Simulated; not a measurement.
# CdAg: response to strain

CdAg is deformed so: z strained by -4 % at fixed volume. What stress and forces result, by LAPW, PAW and all-electron datasets made for the crystal?

Method: DFT PBE, scalar-relativistic.

## (1) The structure to begin with

Symmetry: Pm-3m, No. 221, cubic system. The conventional cell has a = 3.330 Å, b = 3.330 Å, c = 3.330 Å, α = 90.00°, β = 90.00°, γ = 90.00°. Cd (site symmetry m-3m) has 8 Ag at 2.88 Å in its first shell of neighbours. Ag (site symmetry m-3m) is surrounded by 8 Cd at 2.88 Å.

As a file:

```cif
data_structure
_symmetry_space_group_name_H-M 'P 1'
_symmetry_Int_Tables_number 1
_cell_length_a 3.3300
_cell_length_b 3.3300
_cell_length_c 3.3300
_cell_angle_alpha 90.000
_cell_angle_beta 90.000
_cell_angle_gamma 90.000
_cell_volume 36.93
loop_
_atom_site_label
_atom_site_type_symbol
_atom_site_fract_x
_atom_site_fract_y
_atom_site_fract_z
_atom_site_occupancy
Cd1 Cd 0.50000 0.50000 0.50000 1
Ag1 Ag 0.00000 0.00000 0.00000 1
```

Atoms are numbered in the order of the input: Cd1, Ag2.

## (2) After the deformation

Space group Pm-3m before, P4/mmm after.

## (3) LAPW, all electrons

File input.yaml:

```yaml
crystal:
  lattice:
    - [3.3986670182, 0.0, 0.0]
    - [0.0, 3.3986670182, 0.0]
    - [0.0, 0.0, 3.1968]
  atoms:
    - { symbol: Cd, position: [0.5, 0.5, 0.5] }
    - { symbol: Ag, position: [0.0, 0.0, 0.0] }
kpoints:
  mp_grid: { grid: [12, 12, 12] }
scf:
  occupations: { method: fermi_dirac, width: 0.05 }
hamiltonian:
  xc: pbe
  pseudopotentials: { kind: all_electron, lapw: { basis_error: 0.00025 } }
output:
  forces: true
  stress: true
  eigenvalues: true
```

Command:

```console
dft run input.yaml --threads 1 --pin off --max-ram 2048MiB --backend cpu --events-out ev --progress --plain --runs-dir out
```

Output:

```text
LAPW: plane waves up to 8.536 Å⁻¹, error target 2.5e-4 eV per atom; small_component_spin mean_spin; Ag in spheres of 1.442 Å, 29 of its electrons in bands, Dirac shells []; Cd in spheres of 1.444 Å, 20 of its electrons in bands, Dirac shells []
Engine: dft
Pseudopotentials: kind: all_electron
Pseudopotential: Cd, LAPW, valence charge 20, Koelling and Harmon's equation, gaussian nucleus
Pseudopotential: Ag, LAPW, valence charge 29, Koelling and Harmon's equation, gaussian nucleus
Functional definition: PBE
  parameter kappa = 0.804
  parameter beta = 0.06672455060314922
  exchange = pbe_x(kappa = kappa, mu = beta*pi^2/3)
  correlation = pbe_c(beta = beta)
Crystal: 2 atoms, lattice volume = 36.926 Å³
Basis set: ecut = 277.5888803000515 eV, 397 PW (Γ), exchange–correlation at level 2
Bands: 30, of which v1, the nominal top of the filled ones, is band 25 counted from 1 (24 counted from 0)
Symmetry: 16 space group operations
Space group: P4/mmm (ITA 123), of the structure as read, at distance tolerance 3.3e-5 Å
k-points: 196 of 1728
Non-local potential: Cd, projectors of the file, none
Non-local potential: Ag, projectors of the file, none
Initial density: superposition of atomic densities (chi_scale 0.1, normalization cell, long waves kept (reshape's long-wave potential 0.00 eV rms))
Initial wavefunctions: plane waves of lowest kinetic energy (no species holds an atomic orbital)
Functional: x = pbe(κ = 0.804, μ = 0.2195149727645171), c = pbe(β = 0.06672455060314922)
iter 1 solved again at ethr=1.91e-4 eV; its pass at ethr=1.00e-1 eV (dr2=9.37e-2 eV) is discarded
SCF iter   1: F=—  HF=-296892.157800 eV  |F-HF|=—  |Δ(HF+E_count)|=         —  Δρ=1.92e-2  dr2=9.43e-2  ethr=1.91e-4  ⟨swp⟩=3.0  Hψ=37805  notcnv=0
preconditioner: auto → Kerker (q_TF=auto, 2.860 Å⁻¹)  [metal: Δε(μ)=0.047 eV  Ē_g=13.473 eV  σ=0.050 eV  W_gap=0.22  n_scr=18 (ndim 8)  ℏωp=29.3 eV  f_vac=0.000  D(μ)=0.70/eV (n_scr^D=4)]
SCF iter   2: F=—  HF=-296891.922050 eV  |F-HF|=—  |Δ(HF+E_count)|=   2.36e-1  Δρ=8.98e-3  dr2=4.94e-2  ethr=1.91e-4  ⟨swp⟩=2.1  Hψ=17856  notcnv=0
SCF iter   3: F=—  HF=-296891.846820 eV  |F-HF|=—  |Δ(HF+E_count)|=   7.52e-2  Δρ=7.51e-3  dr2=2.27e-2  ethr=1.01e-4  ⟨swp⟩=2.0  Hψ=16714  notcnv=0
SCF iter   4: F=—  HF=-296891.844597 eV  |F-HF|=—  |Δ(HF+E_count)|=   2.22e-3  Δρ=4.23e-3  dr2=9.95e-3  ethr=4.64e-5  ⟨swp⟩=2.0  Hψ=16654  notcnv=0
SCF iter   5: F=—  HF=-296891.842582 eV  |F-HF|=—  |Δ(HF+E_count)|=   2.02e-3  Δρ=2.20e-3  dr2=2.85e-3  ethr=2.03e-5  ⟨swp⟩=2.0  Hψ=16464  notcnv=0
iter 6 solved again at ethr=4.23e-7 eV; its pass at ethr=5.82e-6 eV (dr2=2.07e-4 eV) is discarded
SCF iter   6: F=—  HF=-296891.842903 eV  |F-HF|=—  |Δ(HF+E_count)|=   3.21e-4  Δρ=5.71e-4  dr2=2.07e-4  ethr=4.23e-7  ⟨swp⟩=2.0  Hψ=28633  notcnv=0
SCF iter   7: F=—  HF=-296891.842880 eV  |F-HF|=—  |Δ(HF+E_count)|=   2.23e-5  Δρ=2.39e-4  dr2=3.04e-5  ethr=4.23e-7  ⟨swp⟩=2.0  Hψ=16757  notcnv=0
SCF iter   8: F=—  HF=-296891.842879 eV  |F-HF|=—  |Δ(HF+E_count)|=   7.21e-7  Δρ=6.09e-5  dr2=2.39e-6  ethr=6.21e-8  ⟨swp⟩=2.0  Hψ=16758  notcnv=0
SCF iter   9: F=—  HF=-296891.842880 eV  |F-HF|=—  |Δ(HF+E_count)|=   9.73e-8  Δρ=2.25e-5  dr2=2.20e-7  ethr=4.87e-9  ⟨swp⟩=2.0  Hψ=16757  notcnv=0
SCF iter  10: F=-296891.842880 eV  HF=-296891.842880 eV  |F-HF|=4.84e-8  |Δ(HF+E_count)|=   1.18e-8  Δρ=7.88e-6  dr2=2.91e-8  ethr=4.49e-10  ⟨swp⟩=2.0  Hψ=16757  notcnv=0
SCF 1 converged in 10 iterations: F = -296891.842880 eV  dr2 = 2.91e-8
SCF converged after 10 iterations
Free energy (F): -296891.842880 eV
Harris-Foulkes:  -296891.842880 eV  (|F-HF|=4.84e-8)
Internal energy: -296891.837390 eV  (E = F + TS)
E sigma→0 (E₀):  -296891.840135 eV
Entropy (-TS):   -0.005490 eV (-2.745 meV/atom)
Fermi energy:    18.164300 eV
--- Per-component energies (eV) ---
  E_band       = -3927.372224
  E_kinetic    = 310726.789761
  E_xc         = -8276.946013
  E_electrostatic = -599341.681137  (all electrons and nuclei)
  E_smearing   = -0.005490  (= −TS)
  E_closure    = 0.000000  (closes the sum)
  E_atoms      = -296888.281154  (free atoms, spherical and without spin; not in F)
  Σ components = -296891.842880   (vs F -296891.842880, Δ=0.00e0)
  Basis errors (estimates in eV, not in F): energy 6.3e-5 per atom: plane waves 5.6e-5 (2.9e-5 summed), levels above the bands 3.3e-42, relativity 3.3e-9, radial functions 7.5e-6, core shells 1.6e-7; eigenvalues (radial functions only) 1.2e-6; not estimated: angular momenta, meshes, grids; target (lapw.basis_error) 2.5e-4; muffin-tin radii Ag 1.442 Å, Cd 1.444 Å
--- Forces (eV/Å), atoms counted from 1 ---
  atom   1  Cd    -0.00000000    -0.00000000     0.00000000
  atom   2  Ag    -0.00000000     0.00000000     0.00000000
  max |Σ_I F_I| component: 4.68e-31 eV/Å
--- Stress (GPa, compression-positive) ---
        4.386461       0.000000       0.000000
        0.000000       4.386461       0.000000
        0.000000       0.000000       4.423856
  P = ⅓ Tr σ = 4.3989 GPa (43.989 kbar)
--- Band table (eV; the first three rows and the last of 196) ---
  k-point 0: bands = ["-337.6473", "-337.6417", "-337.6417", "-337.6381", "-337.6349", "-84.7608", "-74.3265", "-45.8072", "-45.8072", "-45.8067", "-37.7963", "-37.7963", "-37.7814", "8.6772", "8.7526", "9.3625", "9.3742", "9.4720", "9.4720", "12.8590", "13.0282", "13.8177", "13.8719", "13.8719", "22.6284", "22.6284", "24.3585", "27.3612", "28.4514", "29.9275"]
  k-point 1: bands = ["-337.6473", "-337.6417", "-337.6417", "-337.6381", "-337.6349", "-84.7607", "-74.3264", "-45.8076", "-45.8072", "-45.8072", "-37.7962", "-37.7962", "-37.7831", "8.7246", "8.7693", "9.3728", "9.4561", "9.4561", "9.4883", "12.8984", "13.0137", "13.8047", "13.8109", "13.8109", "22.8381", "22.8381", "23.4117", "27.4634", "28.4775", "30.9250"]
  k-point 2: bands = ["-337.6473", "-337.6417", "-337.6417", "-337.6381", "-337.6349", "-84.7606", "-74.3262", "-45.8102", "-45.8069", "-45.8069", "-37.7959", "-37.7959", "-37.7877", "8.8159", "8.8470", "9.4015", "9.4129", "9.4129", "9.8354", "12.9734", "13.0111", "13.6523", "13.6523", "13.7687", "21.6023", "23.4405", "23.4405", "27.5605", "28.5579", "33.1138"]
  k-point 195: bands = ["-337.6473", "-337.6417", "-337.6417", "-337.6381", "-337.6349", "-84.7597", "-74.3244", "-45.8198", "-45.8116", "-45.8116", "-37.8049", "-37.8049", "-37.8047", "8.9215", "8.9215", "9.0018", "9.7842", "9.8824", "12.3572", "12.3572", "12.4424", "14.0449", "14.1980", "20.6193", "22.1147", "22.1609", "22.4268", "22.4268", "22.5793", "22.6435"]
```

It took 97 s on 1 thread of Arm Neoverse V1, shared host; peak memory 0.89 GiB.

Result: pressure 4.40 GPa; no gap.

## (4) Frozen-core PAW

input.yaml, as its differences from that of step 3:

```diff
@@ -14,3 +14,3 @@
   xc: pbe
-  pseudopotentials: { kind: all_electron, lapw: { basis_error: 0.00025 } }
+  pseudopotentials: { kind: paw }
 output:
@@ -19 +19,6 @@
   eigenvalues: true
+  efg: { contact_densities: true }
+  write_density: true
+  write_potential: true
+  elf: true
+  volumetric_format: npy
```

Command:

```console
dft run input.yaml --threads 1 --pin off --max-ram 2048MiB --backend cpu --events-out ev --progress --plain --runs-dir out
```

Output:

```text
Ag, Cd: output.efg is read without spin–orbit coupling, which moves field gradients at and beside such atoms by some per cent and up to a factor of two; PAW files take it under magnetization.noncollinear and magnetization.spin_orbit
Engine: dft
Pseudopotentials: kind: paw
Pseudopotential: Cd, paw, valence charge 20, recommended cutoff 420 eV (normal)
Pseudopotential: Ag, paw, valence charge 19, recommended cutoff 420 eV (normal)
Functional definition: PBE
  parameter kappa = 0.804
  parameter beta = 0.06672455060314922
  exchange = pbe_x(kappa = kappa, mu = beta*pi^2/3)
  correlation = pbe_c(beta = beta)
Crystal: 2 atoms, lattice volume = 36.926 Å³
Basis set: ecut = 420 eV, 719 PW (Γ), exchange–correlation on 48×48×48 points (8 copies of the dense FFT grid, shifted against one another)
Bands: 24, of which v1, the nominal top of the filled ones, is band 20 counted from 1 (19 counted from 0)
Symmetry: 16 space group operations
Space group: P4/mmm (ITA 123), of the structure as read, at distance tolerance 3.3e-5 Å
k-points: 196 of 1728
Non-local potential: Cd, projectors of the file, l = 0: 3, l = 1: 2, l = 2: 2, l = 3: 1
Non-local potential: Ag, projectors of the file, l = 0: 3, l = 1: 2, l = 2: 2, l = 3: 1
PAW form: soft (Blöchl's): semilocal exchange-correlation on the pseudo side does not see the compensation charge
PAW one-centre angular grid: Cd, 590 points (default); XC on 64 Gauss nodes
PAW one-centre angular grid: Ag, 590 points (default); XC on 64 Gauss nodes
Initial density: superposition of atomic densities (neutral atoms: chi_scale 0, normalization atom), corrected by the library's trained network
Initial wavefunctions: pseudopotential atomic-orbital guess
Functional: x = pbe(κ = 0.804, μ = 0.2195149727645171), c = pbe(β = 0.06672455060314922)
SCF iter   1: F=—  HF=-15845.106967 eV  |F-HF|=—  |Δ(HF+E_count)|=         —  Δρ=1.83e-3  dr2=1.47e-3  ethr=1.77e-3  ⟨swp⟩=5.9  Hψ=18337  notcnv=0
preconditioner: auto → Kerker (q_TF=auto, 2.753 Å⁻¹)  [metal: Δε(μ)=0.011 eV  Ē_g=12.994 eV  σ=0.050 eV  W_gap=0.06  n_scr=18 (ndim 8)  ℏωp=29.3 eV  f_vac=0.000  D(μ)=0.71/eV (n_scr^D=4)]
SCF iter   2: F=—  HF=-15845.107338 eV  |F-HF|=—  |Δ(HF+E_count)|=   3.72e-4  Δρ=8.64e-4  dr2=2.86e-4  ethr=3.76e-6  ⟨swp⟩=2.1  Hψ=7729  notcnv=0
SCF iter   3: F=—  HF=-15845.107331 eV  |F-HF|=—  |Δ(HF+E_count)|=   7.06e-6  Δρ=3.62e-4  dr2=4.88e-5  ethr=7.32e-7  ⟨swp⟩=1.1  Hψ=4694  notcnv=0
SCF iter   4: F=—  HF=-15845.107353 eV  |F-HF|=—  |Δ(HF+E_count)|=   2.16e-5  Δρ=9.37e-5  dr2=2.06e-6  ethr=1.25e-7  ⟨swp⟩=2.0  Hψ=5762  notcnv=0
SCF iter   5: F=—  HF=-15845.107353 eV  |F-HF|=—  |Δ(HF+E_count)|=   3.48e-7  Δρ=2.00e-5  dr2=1.30e-7  ethr=5.29e-9  ⟨swp⟩=2.0  Hψ=8284  notcnv=0
SCF iter   6: F=-15845.107353 eV  HF=-15845.107353 eV  |F-HF|=1.05e-8  |Δ(HF+E_count)|=   6.67e-9  Δρ=7.97e-6  dr2=1.75e-8  ethr=2.56e-10  ⟨swp⟩=7.3  Hψ=23939  notcnv=0
SCF 1 converged in 6 iterations: F = -15845.107353 eV  dr2 = 1.75e-8
SCF converged after 6 iterations
Free energy (F): -15845.107353 eV
Harris-Foulkes:  -15845.107353 eV  (|F-HF|=1.05e-8)
Internal energy: -15845.101862 eV  (E = F + TS)
E sigma→0 (E₀):  -15845.104608 eV
Entropy (-TS):   -0.005492 eV (-2.746 meV/atom)
Fermi energy:    16.836277 eV
--- Per-component energies (eV) ---
  E_band       = -602.671347
  E_kinetic    = 1032.552664
  E_local      = -4975.065842  (includes V_loc(G=0)·N_el)
  E_nonlocal   = 111.783145
  E_hartree    = 2317.516797
  E_xc         = -362.725800
  E_vxc        = -458.102370  (∫ρ·V_xc dr)
  E_paw        = -7983.588028  (= ΣΔE_a)
  E_vpaw       = -948.864214  (= ΣTr[D̂ρ^β])
  E_aug_tail   = 0.000328  (compensation charges beyond the density's cutoff)
  E_ewald      = -5985.575125
  E_smearing   = -0.005492  (= −TS)
  E_closure    = 0.000000  (closes the sum)
  Σ components = -15845.107353   (vs F -15845.107353, Δ=0.00e0)
--- Forces (eV/Å), atoms counted from 1 ---
  atom   1  Cd     0.00000000    -0.00000000     0.00000000
  atom   2  Ag    -0.00000000     0.00000000     0.00000000
  max |Σ_I F_I| component: 1.22e-29 eV/Å
--- Stress (GPa, compression-positive) ---
        4.402553       0.000000       0.000000
        0.000000       4.402553       0.000000
        0.000000       0.000000       4.438417
  P = ⅓ Tr σ = 4.4145 GPa (44.145 kbar)
--- PAW observables at the nuclei: V_zz in 10²¹ V/m², potentials from the cell's mean, atoms counted from 1 ---
  atom   1  Cd V_zz =    -0.184589   η = 0.0000   by run symmetry: allowed
            electrostatic potential = -7712.892487 V   contact ρ = 1035930.435022 e/Å³
  atom   2  Ag V_zz =    -0.822943   η = 0.0000   by run symmetry: allowed
            electrostatic potential = -7481.974611 V   contact ρ = 948415.684998 e/Å³
--- Band table (eV; the first three rows and the last of 196) ---
  k-point 0: bands = ["-86.0829", "-75.6490", "-47.1309", "-47.1309", "-47.1308", "-39.1224", "-39.1224", "-39.1069", "7.3504", "7.4262", "8.0360", "8.0462", "8.1454", "8.1454", "11.5321", "11.7011", "12.4903", "12.5447", "12.5447", "21.3001", "21.3001", "23.0300", "26.0325", "27.1245"]
  k-point 1: bands = ["-86.0829", "-75.6489", "-47.1317", "-47.1309", "-47.1309", "-39.1223", "-39.1223", "-39.1086", "7.3979", "7.4429", "8.0464", "8.1295", "8.1295", "8.1604", "11.5715", "11.6866", "12.4772", "12.4837", "12.4837", "21.5096", "21.5096", "22.0836", "26.1348", "27.1506"]
  k-point 2: bands = ["-86.0828", "-75.6487", "-47.1343", "-47.1306", "-47.1306", "-39.1220", "-39.1220", "-39.1132", "7.4895", "7.5203", "8.0751", "8.0863", "8.0863", "8.5075", "11.6463", "11.6842", "12.3252", "12.3252", "12.4413", "20.2745", "22.1117", "22.1117", "26.2322", "27.2314"]
  k-point 195: bands = ["-86.0819", "-75.6469", "-47.1439", "-47.1352", "-47.1352", "-39.1309", "-39.1309", "-39.1303", "7.5948", "7.5948", "7.6753", "8.4582", "8.5560", "11.0300", "11.0300", "11.1150", "12.7176", "12.8710", "19.2930", "20.7852", "20.8337", "21.0995", "21.0995", "21.2532"]
```

Wall time 14 s (1 thread of Arm Neoverse V1, shared host); peak memory 0.43 GiB.

Read from it: pressure 4.41 GPa; no gap; Vzz Cd1 -0.18 (η = 0.00), Ag2 -0.82 (η = 0.00) (10²¹ V/m²).

Density in a lattice plane of the grid's cell (edges 3.40 and 3.20 Å, at 0.000 of the third edge), which holds Ag.

Ten even steps from ' ' (0.12 e/Å³) to '@' (21.11 e/Å³):
```
%%##**==::..                          ..::==**##
**++==--....                          ....--==++
----::....                              ....::--
......                                      ....
                                                
                                                
                                                
                                                
                                                
                                                
                                                
                                                
                                                
......                                      ....
----::....                              ....::--
**++==--....                          ....--==++
%%##**==::..                          ..::==**##
@@@@##++--..                          ..--++##@@
```
Columns run along the first of these edges and rows up along the second, over one cell in 24 and 18 even steps from the bottom left corner. Atoms in the plane (fractional): Ag at (0.00, 0.00).

ELF in the same plane.

Ten even steps from '0' (0.17) to '9' (0.87):
```
987654210000000001245678
776543200000000000234567
655432100000000000123455
443321000000000000012334
222100000000000000000122
000000000000000000000000
000000000000000000000000
000000000000000000000000
000000000000000000000000
000000000000000000000000
000000000000000000000000
000000000000000000000000
222100000000000000000122
443321000000000000012334
655432100000000000123455
776543200000000000234567
987654210000000001245678
998754310000000001345789
```
Columns run along the first of these edges and rows up along the second, over one cell in 24 and 18 even steps from the bottom left corner. Atoms in the plane (fractional): Ag at (0.00, 0.00).

Both are smooth fields of the valence electrons: close to the nuclei they are not physical.

(Continued in part 2 of 2.)
